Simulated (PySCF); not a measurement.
# AsI (triplet): changing the method

What do other methods print for AsI (triplet)?

Program: PySCF 2.14.0. Level of theory: method and basis as typed in the scripts. These are calculated values, not measurements.

5 further runs of the same task are left out: 1 for a known fault of the program, 4 that didn't finish.

**1. Where the work starts**

AsI (triplet): 2 atoms, charge 0, spin multiplicity 3.

Bond lengths: As1–I2 2.609 Å.

**2. The run that the others are compared with**

File input.py:

```python
from pyscf import gto, scf, tdscf

mol = gto.M(
    atom='As 0 0 0; I 0 0 2.609',
    basis='lanl2dz',
    ecp={'As': 'lanl2dz', 'I': 'lanl2dz'},
    charge=0,
    spin=2,
    symmetry=True,
    verbose=4,
)
mf = scf.UHF(mol)
mf.kernel()
td = tdscf.TDHF(mf)
td.nstates = 6
td.kernel()
td.analyze(verbose=3)
mf.dip_moment()
print('orbital energies (hartree):', [e[max(0, n-3):n+3].round(4) for e, n in zip(mf.mo_energy, mol.nelec)])
```

Run with:

```console
> OMP_NUM_THREADS=1 python input.py
```

The log of this run is left out.

In short: E(SCF) = -17.120579 Eh, 11 cycles, ⟨S²⟩ = 2.059, μ = 2.10 D, excitations 2.93, 2.93, 3.45, 4.61, 4.61 eV.

The bond length is a typed value, not an optimised one. The triplet is typed in the script; nothing here shows that it is the ground state.

**3. MP2**

Variant 1 changes step after the SCF: tddft → mp2.

input.py, as its differences from that of step 2:

```diff
@@ -1,2 +1,2 @@
-from pyscf import gto, scf, tdscf
+from pyscf import gto, scf, mp
 
@@ -13,6 +13,3 @@
 mf.kernel()
-td = tdscf.TDHF(mf)
-td.nstates = 6
-td.kernel()
-td.analyze(verbose=3)
+mp.MP2(mf).kernel()
 mf.dip_moment()
```

Run with:

```console
> OMP_NUM_THREADS=1 python input.py
```

Standard output, cut to the lines that bear on the results:

```text
[lines on the frontier levels of each cycle are left out]
PySCF version 2.14.0

[INPUT] verbose = 4
[INPUT] num. atoms = 2
[INPUT] num. electrons = 12
[INPUT] charge = 0
[INPUT] spin (= nelec alpha-beta = 2S) = 2
[INPUT] symmetry True subgroup None
[INPUT] Mole.unit = angstrom
[INPUT] Symbol           X                Y                Z      unit          X                Y                Z       unit  Magmom
[INPUT]  1 As     0.000000000000   0.000000000000   0.000000000000 AA    0.000000000000   0.000000000000   0.000000000000 Bohr   0.0
[INPUT]  2 I      0.000000000000   0.000000000000   2.609000000000 AA    0.000000000000   0.000000000000   4.930295458990 Bohr   0.0

nuclear repulsion = 7.09896603380606
point group symmetry = Coov
symmetry origin: [0.        0.        3.0384379]
symmetry axis x: [1. 0. 0.]
symmetry axis y: [0. 1. 0.]
symmetry axis z: [0. 0. 1.]
num. orbitals of irrep A1 = 8
num. orbitals of irrep E1x = 4
num. orbitals of irrep E1y = 4
number of shells = 8
number of NR pGTOs = 24
number of NR cGTOs = 16
basis = lanl2dz
ecp = {'As': 'lanl2dz', 'I': 'lanl2dz'}

******** <class 'pyscf.scf.uhf_symm.SymAdaptedUHF'> ********
method = SymAdaptedUHF
initial guess = minao
damping factor = 0
level_shift factor = 0
DIIS = <class 'pyscf.scf.diis.CDIIS'>
diis_start_cycle = 1
diis_space = 8
diis_damp = 0
SCF conv_tol = 1e-09
SCF conv_tol_grad = None
SCF max_cycles = 50
direct_scf = True
direct_scf_tol = 1e-13
number electrons alpha = 7  beta = 5
Freeze 0 electrons in irreps []
    12 free electrons in irreps A1 E1x E1y
Set gradient conv threshold to 3.16228e-05
init E= -1.99193365721881

cycle= 1 E= -17.0289740935468  delta_E=  -15  |g|= 0.43  |ddm|= 3.22
cycle= 2 E= -17.11210795826  delta_E= -0.0831  |g|= 0.0701  |ddm|= 0.581
cycle= 3 E= -17.1184345695482  delta_E= -0.00633  |g|= 0.026  |ddm|= 0.131
cycle= 4 E= -17.1195196572252  delta_E= -0.00109  |g|= 0.0108  |ddm|= 0.0493
cycle= 5 E= -17.1200539933379  delta_E= -0.000534  |g|= 0.00615  |ddm|= 0.0392
cycle= 6 E= -17.1203752394017  delta_E= -0.000321  |g|= 0.00378  |ddm|= 0.0397
cycle= 7 E= -17.1205466099496  delta_E= -0.000171  |g|= 0.00173  |ddm|= 0.0418
cycle= 8 E= -17.1205784011989  delta_E= -3.18e-05  |g|= 0.000341  |ddm|= 0.0232
cycle= 9 E= -17.1205790134401  delta_E= -6.12e-07  |g|= 2.12e-05  |ddm|= 0.00317
cycle= 10 E= -17.1205790147558  delta_E= -1.32e-09  |g|= 3e-06  |ddm|= 0.000154
cycle= 11 E= -17.1205790147821  delta_E= -2.64e-11  |g|= 9.1e-07  |ddm|= 1.46e-05
Extra cycle  E= -17.1205790147842  delta_E= -2.08e-12  |g|= 4.58e-07  |ddm|= 1.78e-06
converged SCF energy = -17.1205790147842  <S^2> = 2.0585378  2S+1 = 3.0387746

******** <class 'pyscf.mp.ump2.UMP2'> ********
nocc = (np.int64(7), np.int64(5)), nmo = (16, 16)
E(UMP2) = -17.1561655514789  E_corr = -0.0355865366946797
E(SCS-UMP2) = -17.1574528020093  E_corr = -0.0368737872250744
E_corr(same-spin) = -0.00672698862523983
E_corr(oppo-spin) = -0.0288595480694399
Dipole moment(X, Y, Z, Debye):  0.00000,  0.00000, -2.09916
orbital energies (hartree): [array([-0.417 , -0.3492, -0.3492,  0.0097,  0.4766,  0.4766]), array([-0.3979, -0.3826, -0.3826,  0.0131,  0.0131,  0.0517])]
```

Run time: 1.7 s. Hardware: 1 thread of Intel Xeon Platinum 8259CL at 2.50GHz, shared host.

Outcome: E(SCF) = -17.120579 Eh (no change), 11 cycles, E(MP2) − E(SCF) = -0.03559 Eh, ⟨S²⟩ = 2.059, μ = 2.10 D (of the SCF density).

**4. Wb97 (UKS)**

Variant 2 changes functional: none (Hartree–Fock) → wb97; SCF type: UHF → UKS; step after the SCF: tddft → analyze.

input.py, as its differences from that of step 2:

```diff
@@ -1,2 +1,2 @@
-from pyscf import gto, scf, tdscf
+from pyscf import gto, dft
 
@@ -11,8 +11,5 @@
 )
-mf = scf.UHF(mol)
+mf = dft.UKS(mol, xc='wb97')
 mf.kernel()
-td = tdscf.TDHF(mf)
-td.nstates = 6
-td.kernel()
-td.analyze(verbose=3)
+mf.mulliken_pop()
 mf.dip_moment()
```

Run with:

```console
> OMP_NUM_THREADS=1 python input.py
```

Standard output:

```text
[lines on the frontier levels of each cycle are left out]
PySCF version 2.14.0

[INPUT] verbose = 4
[INPUT] num. atoms = 2
[INPUT] num. electrons = 12
[INPUT] charge = 0
[INPUT] spin (= nelec alpha-beta = 2S) = 2
[INPUT] symmetry True subgroup None
[INPUT] Mole.unit = angstrom
[INPUT] Symbol           X                Y                Z      unit          X                Y                Z       unit  Magmom
[INPUT]  1 As     0.000000000000   0.000000000000   0.000000000000 AA    0.000000000000   0.000000000000   0.000000000000 Bohr   0.0
[INPUT]  2 I      0.000000000000   0.000000000000   2.609000000000 AA    0.000000000000   0.000000000000   4.930295458990 Bohr   0.0

nuclear repulsion = 7.09896603380606
point group symmetry = Coov
symmetry origin: [0.        0.        3.0384379]
symmetry axis x: [1. 0. 0.]
symmetry axis y: [0. 1. 0.]
symmetry axis z: [0. 0. 1.]
num. orbitals of irrep A1 = 8
num. orbitals of irrep E1x = 4
num. orbitals of irrep E1y = 4
number of shells = 8
number of NR pGTOs = 24
number of NR cGTOs = 16
basis = lanl2dz
ecp = {'As': 'lanl2dz', 'I': 'lanl2dz'}

******** <class 'pyscf.dft.uks_symm.SymAdaptedUKS'> ********
method = SymAdaptedUKS
initial guess = minao
damping factor = 0
level_shift factor = 0
DIIS = <class 'pyscf.scf.diis.CDIIS'>
diis_start_cycle = 1
diis_space = 8
diis_damp = 0
SCF conv_tol = 1e-09
SCF conv_tol_grad = None
SCF max_cycles = 50
direct_scf = True
direct_scf_tol = 1e-13
number electrons alpha = 7  beta = 5
XC library pyscf.dft.libxc version 7.0.0
    S. Lehtola, C. Steigemann, M. J.T. Oliveira, and M. A.L. Marques.,  SoftwareX 7, 1–5 (2018)
XC functionals = wb97
    J.-D. Chai and M. Head-Gordon.,  J. Chem. Phys. 128, 084106 (2008)
radial grids:
    Treutler-Ahlrichs [JCP 102, 346 (1995); DOI:10.1063/1.469408] (M4) radial grids

becke partition: Becke, JCP 88, 2547 (1988); DOI:10.1063/1.454033
pruning grids: <function nwchem_prune>
grids dens level: 3
symmetrized grids: True
atomic radii adjust function: <function treutler_atomic_radii_adjust>
small_rho_cutoff = 0
Freeze 0 electrons in irreps []
    12 free electrons in irreps A1 E1x E1y
Set gradient conv threshold to 3.16228e-05
tot grids = 42384
init E= -2.61800098237395

cycle= 1 E= -17.3896488735237  delta_E= -14.8  |g|= 0.36  |ddm|= 3.16
cycle= 2 E= -17.446696079333  delta_E= -0.057  |g|= 0.0978  |ddm|= 0.545
cycle= 3 E= -17.4572309765896  delta_E= -0.0105  |g|= 0.0378  |ddm|= 0.19
cycle= 4 E= -17.4588796318895  delta_E= -0.00165  |g|= 0.00643  |ddm|= 0.061
cycle= 5 E= -17.4590350538965  delta_E= -0.000155  |g|= 0.00265  |ddm|= 0.0225
cycle= 6 E= -17.459078918851  delta_E= -4.39e-05  |g|= 0.00124  |ddm|= 0.013
cycle= 7 E= -17.4590904812877  delta_E= -1.16e-05  |g|= 0.00045  |ddm|= 0.00911
cycle= 8 E= -17.4590918973629  delta_E= -1.42e-06  |g|= 0.000127  |ddm|= 0.0034
cycle= 9 E= -17.4590919993873  delta_E= -1.02e-07  |g|= 1.88e-05  |ddm|= 0.000945
cycle= 10 E= -17.4590920008869  delta_E= -1.5e-09  |g|= 3.77e-06  |ddm|= 8.53e-05
cycle= 11 E= -17.4590920009248  delta_E= -3.79e-11  |g|= 6.62e-07  |ddm|= 1.17e-05
Extra cycle  E= -17.4590920009255  delta_E= -7.6e-13  |g|= 2.53e-07  |ddm|= 1.41e-06
converged SCF energy = -17.4590920009255  <S^2> = 2.0108465  2S+1 = 3.0072223
 ** Mulliken pop       alpha | beta **
pop of  0 As 4s        0.21123 | 0.20821
pop of  0 As 5s        0.78962 | 0.78248
pop of  0 As 4px       0.54021 | 0.01908
pop of  0 As 4py       0.54021 | 0.01908
pop of  0 As 4pz       0.24719 | 0.17819
pop of  0 As 5px       0.46039 | 0.04490
pop of  0 As 5py       0.46039 | 0.04490
pop of  0 As 5pz       0.16696 | 0.14980
pop of  1 I 5s        0.36652 | 0.36506
pop of  1 I 6s        0.62439 | 0.62268
pop of  1 I 5px       0.53563 | 0.48337
pop of  1 I 5py       0.53563 | 0.48337
pop of  1 I 5pz       0.36040 | 0.41653
pop of  1 I 6px       0.46377 | 0.45265
pop of  1 I 6py       0.46377 | 0.45265
pop of  1 I 6pz       0.23368 | 0.27705
In total             7.00000 | 5.00000
 ** Mulliken atomic charges   ( Nelec_alpha | Nelec_beta ) **
charge of  0As =      0.13716  (     3.41621      1.44664 )
charge of  1I =     -0.13716  (     3.58379      3.55336 )
Dipole moment(X, Y, Z, Debye):  0.00000,  0.00000, -1.78524
orbital energies (hartree): [array([-0.4209, -0.3443, -0.3443, -0.0214,  0.4425,  0.445 ]), array([-0.4115, -0.3872, -0.3872, -0.0575, -0.0575,  0.0007])]
```

Run time: 3.2 s. Hardware: 1 thread of Intel Xeon Platinum 8259CL at 2.50GHz, shared host; peak memory 0.14 GiB.

This run: E(SCF) = -17.459092 Eh, 11 cycles, ⟨S²⟩ = 2.011, μ = 1.79 D.

**5. Bhandhlyp (UKS)**

Variant 3 changes functional: none (Hartree–Fock) → bhandhlyp; SCF type: UHF → UKS; step after the SCF: tddft → analyze.

input.py, as its differences from that of step 2:

```diff
@@ -1,2 +1,2 @@
-from pyscf import gto, scf, tdscf
+from pyscf import gto, dft
 
@@ -11,8 +11,5 @@
 )
-mf = scf.UHF(mol)
+mf = dft.UKS(mol, xc='bhandhlyp')
 mf.kernel()
-td = tdscf.TDHF(mf)
-td.nstates = 6
-td.kernel()
-td.analyze(verbose=3)
+mf.mulliken_pop()
 mf.dip_moment()
```

Run with:

```console
> OMP_NUM_THREADS=1 python input.py
```

Standard output:

```text
[lines on the frontier levels of each cycle are left out]
PySCF version 2.14.0

[INPUT] verbose = 4
[INPUT] num. atoms = 2
[INPUT] num. electrons = 12
[INPUT] charge = 0
[INPUT] spin (= nelec alpha-beta = 2S) = 2
[INPUT] symmetry True subgroup None
[INPUT] Mole.unit = angstrom
[INPUT] Symbol           X                Y                Z      unit          X                Y                Z       unit  Magmom
[INPUT]  1 As     0.000000000000   0.000000000000   0.000000000000 AA    0.000000000000   0.000000000000   0.000000000000 Bohr   0.0
[INPUT]  2 I      0.000000000000   0.000000000000   2.609000000000 AA    0.000000000000   0.000000000000   4.930295458990 Bohr   0.0

nuclear repulsion = 7.09896603380606
point group symmetry = Coov
symmetry origin: [0.        0.        3.0384379]
symmetry axis x: [1. 0. 0.]
symmetry axis y: [0. 1. 0.]
symmetry axis z: [0. 0. 1.]
num. orbitals of irrep A1 = 8
num. orbitals of irrep E1x = 4
num. orbitals of irrep E1y = 4
number of shells = 8
number of NR pGTOs = 24
number of NR cGTOs = 16
basis = lanl2dz
ecp = {'As': 'lanl2dz', 'I': 'lanl2dz'}

******** <class 'pyscf.dft.uks_symm.SymAdaptedUKS'> ********
method = SymAdaptedUKS
initial guess = minao
damping factor = 0
level_shift factor = 0
DIIS = <class 'pyscf.scf.diis.CDIIS'>
diis_start_cycle = 1
diis_space = 8
diis_damp = 0
SCF conv_tol = 1e-09
SCF conv_tol_grad = None
SCF max_cycles = 50
direct_scf = True
direct_scf_tol = 1e-13
number electrons alpha = 7  beta = 5
XC library pyscf.dft.libxc version 7.0.0
    S. Lehtola, C. Steigemann, M. J.T. Oliveira, and M. A.L. Marques.,  SoftwareX 7, 1–5 (2018)
XC functionals = bhandhlyp
    A. D. Becke.,  J. Chem. Phys. 98, 1372 (1993)
    Defined through Gaussian implementation.
radial grids:
    Treutler-Ahlrichs [JCP 102, 346 (1995); DOI:10.1063/1.469408] (M4) radial grids

becke partition: Becke, JCP 88, 2547 (1988); DOI:10.1063/1.454033
pruning grids: <function nwchem_prune>
grids dens level: 3
symmetrized grids: True
atomic radii adjust function: <function treutler_atomic_radii_adjust>
small_rho_cutoff = 0
Freeze 0 electrons in irreps []
    12 free electrons in irreps A1 E1x E1y
Set gradient conv threshold to 3.16228e-05
tot grids = 42384
init E= -2.60125569669916

cycle= 1 E= -17.2882175222601  delta_E= -14.7  |g|= 0.336  |ddm|= 3.37
cycle= 2 E= -17.3900064073001  delta_E= -0.102  |g|= 0.103  |ddm|= 0.879
cycle= 3 E= -17.3997410782884  delta_E= -0.00973  |g|= 0.0629  |ddm|= 0.242
cycle= 4 E= -17.404592853716  delta_E= -0.00485  |g|= 0.00641  |ddm|= 0.108
cycle= 5 E= -17.4047433479495  delta_E= -0.00015  |g|= 0.0027  |ddm|= 0.0208
cycle= 6 E= -17.4047821527574  delta_E= -3.88e-05  |g|= 0.00101  |ddm|= 0.0127
cycle= 7 E= -17.4047898784313  delta_E= -7.73e-06  |g|= 0.000305  |ddm|= 0.00765
cycle= 8 E= -17.4047905756535  delta_E= -6.97e-07  |g|= 5.18e-05  |ddm|= 0.00264
cycle= 9 E= -17.4047905915237  delta_E= -1.59e-08  |g|= 4.21e-06  |ddm|= 0.000407
cycle= 10 E= -17.404790591584  delta_E= -6.03e-11  |g|= 1.05e-06  |ddm|= 1.54e-05
Extra cycle  E= -17.4047905915864  delta_E= -2.39e-12  |g|= 4.36e-07  |ddm|= 2.5e-06
converged SCF energy = -17.4047905915864  <S^2> = 2.0083031  2S+1 = 3.0055303
 ** Mulliken pop       alpha | beta **
pop of  0 As 4s        0.21174 | 0.20876
pop of  0 As 5s        0.79404 | 0.78503
pop of  0 As 4px       0.52416 | 0.02243
pop of  0 As 4py       0.52416 | 0.02243
pop of  0 As 4pz       0.23756 | 0.18439
pop of  0 As 5px       0.47665 | 0.04296
pop of  0 As 5py       0.47665 | 0.04296
pop of  0 As 5pz       0.17033 | 0.14471
pop of  1 I 5s        0.36750 | 0.36599
pop of  1 I 6s        0.62854 | 0.62711
pop of  1 I 5px       0.53167 | 0.47814
pop of  1 I 5py       0.53167 | 0.47814
pop of  1 I 5pz       0.35684 | 0.40787
pop of  1 I 6px       0.46752 | 0.45648
pop of  1 I 6py       0.46752 | 0.45648
pop of  1 I 6pz       0.23345 | 0.27613
In total             7.00000 | 5.00000
 ** Mulliken atomic charges   ( Nelec_alpha | Nelec_beta ) **
charge of  0As =      0.13103  (     3.41530      1.45367 )
charge of  1I =     -0.13103  (     3.58470      3.54633 )
Dipole moment(X, Y, Z, Debye):  0.00000,  0.00000, -1.68449
orbital energies (hartree): [array([-0.3606, -0.2884, -0.2884, -0.0636,  0.3878,  0.3878]), array([-0.3589, -0.3291, -0.3291, -0.0918, -0.0918, -0.0409])]
```

Wall time 2.8 s (1 thread of Intel Xeon Platinum 8259CL at 2.50GHz, shared host); peak memory 0.14 GiB.

This run: E(SCF) = -17.404791 Eh, 10 cycles, ⟨S²⟩ = 2.008, μ = 1.68 D.

**6. Lc_wpbe (UKS)**

Variant 4 changes functional: none (Hartree–Fock) → lc_wpbe; SCF type: UHF → UKS; step after the SCF: tddft → analyze.

input.py, as its differences from that of step 2:

```diff
@@ -1,2 +1,2 @@
-from pyscf import gto, scf, tdscf
+from pyscf import gto, dft
 
@@ -11,8 +11,5 @@
 )
-mf = scf.UHF(mol)
+mf = dft.UKS(mol, xc='lc_wpbe')
 mf.kernel()
-td = tdscf.TDHF(mf)
-td.nstates = 6
-td.kernel()
-td.analyze(verbose=3)
+mf.mulliken_pop()
 mf.dip_moment()
```

Run with:

```console
> OMP_NUM_THREADS=1 python input.py
```

Standard output:

```text
[lines on the frontier levels of each cycle are left out]
PySCF version 2.14.0

[INPUT] verbose = 4
[INPUT] num. atoms = 2
[INPUT] num. electrons = 12
[INPUT] charge = 0
[INPUT] spin (= nelec alpha-beta = 2S) = 2
[INPUT] symmetry True subgroup None
[INPUT] Mole.unit = angstrom
[INPUT] Symbol           X                Y                Z      unit          X                Y                Z       unit  Magmom
[INPUT]  1 As     0.000000000000   0.000000000000   0.000000000000 AA    0.000000000000   0.000000000000   0.000000000000 Bohr   0.0
[INPUT]  2 I      0.000000000000   0.000000000000   2.609000000000 AA    0.000000000000   0.000000000000   4.930295458990 Bohr   0.0

nuclear repulsion = 7.09896603380606
point group symmetry = Coov
symmetry origin: [0.        0.        3.0384379]
symmetry axis x: [1. 0. 0.]
symmetry axis y: [0. 1. 0.]
symmetry axis z: [0. 0. 1.]
num. orbitals of irrep A1 = 8
num. orbitals of irrep E1x = 4
num. orbitals of irrep E1y = 4
number of shells = 8
number of NR pGTOs = 24
number of NR cGTOs = 16
basis = lanl2dz
ecp = {'As': 'lanl2dz', 'I': 'lanl2dz'}

******** <class 'pyscf.dft.uks_symm.SymAdaptedUKS'> ********
method = SymAdaptedUKS
initial guess = minao
damping factor = 0
level_shift factor = 0
DIIS = <class 'pyscf.scf.diis.CDIIS'>
diis_start_cycle = 1
diis_space = 8
diis_damp = 0
SCF conv_tol = 1e-09
SCF conv_tol_grad = None
SCF max_cycles = 50
direct_scf = True
direct_scf_tol = 1e-13
number electrons alpha = 7  beta = 5
XC library pyscf.dft.libxc version 7.0.0
    S. Lehtola, C. Steigemann, M. J.T. Oliveira, and M. A.L. Marques.,  SoftwareX 7, 1–5 (2018)
XC functionals = lc_wpbe
    O. A. Vydrov and G. E. Scuseria.,  J. Chem. Phys. 125, 234109 (2006)
radial grids:
    Treutler-Ahlrichs [JCP 102, 346 (1995); DOI:10.1063/1.469408] (M4) radial grids

becke partition: Becke, JCP 88, 2547 (1988); DOI:10.1063/1.454033
pruning grids: <function nwchem_prune>
grids dens level: 3
symmetrized grids: True
atomic radii adjust function: <function treutler_atomic_radii_adjust>
small_rho_cutoff = 0
Freeze 0 electrons in irreps []
    12 free electrons in irreps A1 E1x E1y
Set gradient conv threshold to 3.16228e-05
tot grids = 42384
init E= -2.64990545111241

cycle= 1 E= -17.4490760446808  delta_E= -14.8  |g|= 0.339  |ddm|= 3.18
cycle= 2 E= -17.5056051333064  delta_E= -0.0565  |g|= 0.0856  |ddm|= 0.528
cycle= 3 E= -17.5137408973691  delta_E= -0.00814  |g|= 0.0325  |ddm|= 0.166
cycle= 4 E= -17.5150440964559  delta_E= -0.0013  |g|= 0.00689  |ddm|= 0.0543
cycle= 5 E= -17.5152524832318  delta_E= -0.000208  |g|= 0.00297  |ddm|= 0.0261
cycle= 6 E= -17.5153139928588  delta_E= -6.15e-05  |g|= 0.00147  |ddm|= 0.0163
cycle= 7 E= -17.5153317805795  delta_E= -1.78e-05  |g|= 0.000667  |ddm|= 0.0113
cycle= 8 E= -17.515335679049  delta_E= -3.9e-06  |g|= 0.000176  |ddm|= 0.00651
cycle= 9 E= -17.5153358938331  delta_E= -2.15e-07  |g|= 2.02e-05  |ddm|= 0.0016
cycle= 10 E= -17.5153358951459  delta_E= -1.31e-09  |g|= 4.92e-06  |ddm|= 7.44e-05
cycle= 11 E= -17.515335895206  delta_E= -6.02e-11  |g|= 6.75e-07  |ddm|= 1.45e-05
Extra cycle  E= -17.5153358952069  delta_E= -8.88e-13  |g|= 2.75e-07  |ddm|= 1.39e-06
converged SCF energy = -17.5153358952069  <S^2> = 2.0127693  2S+1 = 3.0085008
 ** Mulliken pop       alpha | beta **
pop of  0 As 4s        0.21046 | 0.20922
pop of  0 As 5s        0.78959 | 0.78356
pop of  0 As 4px       0.52921 | 0.01773
pop of  0 As 4py       0.52921 | 0.01773
pop of  0 As 4pz       0.25200 | 0.18571
pop of  0 As 5px       0.47165 | 0.03280
pop of  0 As 5py       0.47165 | 0.03280
pop of  0 As 5pz       0.18337 | 0.13996
pop of  1 I 5s        0.36595 | 0.36431
pop of  1 I 6s        0.62557 | 0.62354
pop of  1 I 5px       0.53563 | 0.49253
pop of  1 I 5py       0.53563 | 0.49253
pop of  1 I 5pz       0.34732 | 0.41587
pop of  1 I 6px       0.46350 | 0.45694
pop of  1 I 6py       0.46350 | 0.45694
pop of  1 I 6pz       0.22575 | 0.27783
In total             7.00000 | 5.00000
 ** Mulliken atomic charges   ( Nelec_alpha | Nelec_beta ) **
charge of  0As =      0.14335  (     3.43714      1.41951 )
charge of  1I =     -0.14335  (     3.56286      3.58049 )
Dipole moment(X, Y, Z, Debye):  0.00000,  0.00000, -1.84977
orbital energies (hartree): [array([-0.428 , -0.3514, -0.3514, -0.0263,  0.4358,  0.4358]), array([-0.4156, -0.3903, -0.3903, -0.0429, -0.0429, -0.0005])]
```

It took 3.7 s on 1 thread of Intel Xeon Platinum 8259CL at 2.50GHz, shared host; peak memory 0.15 GiB.

This run: E(SCF) = -17.515336 Eh, 11 cycles, ⟨S²⟩ = 2.013, μ = 1.85 D.

**7. All runs together**

```
            run  E(SCF) (hartree)  from base (eV)  cycles  gap, α spin (eV)  SCF dipole (D)              after the SCF
           base        -17.120579               0      11              9.77            2.10  lowest root found 2.93 eV
            MP2        -17.120579          0.0000      11              9.77            2.10  MP2 correlation -0.968 eV
     wb97 (UKS)        -17.459092  not comparable      11              8.79            1.79                        n/a
bhandhlyp (UKS)        -17.404791  not comparable      10              6.12            1.68                        n/a
  lc_wpbe (UKS)        -17.515336  not comparable      11              8.85            1.85                        n/a
```

Wall time on 1 thread of Intel Xeon Platinum 8259CL at 2.50GHz, shared host, start-up included: base 2.1 s; MP2 1.7 s; wb97 (UKS) 3.2 s; bhandhlyp (UKS) 2.8 s; lc_wpbe (UKS) 3.7 s.

**Reading.** Total energies of different functionals can't be compared with each other; differences within one functional can.
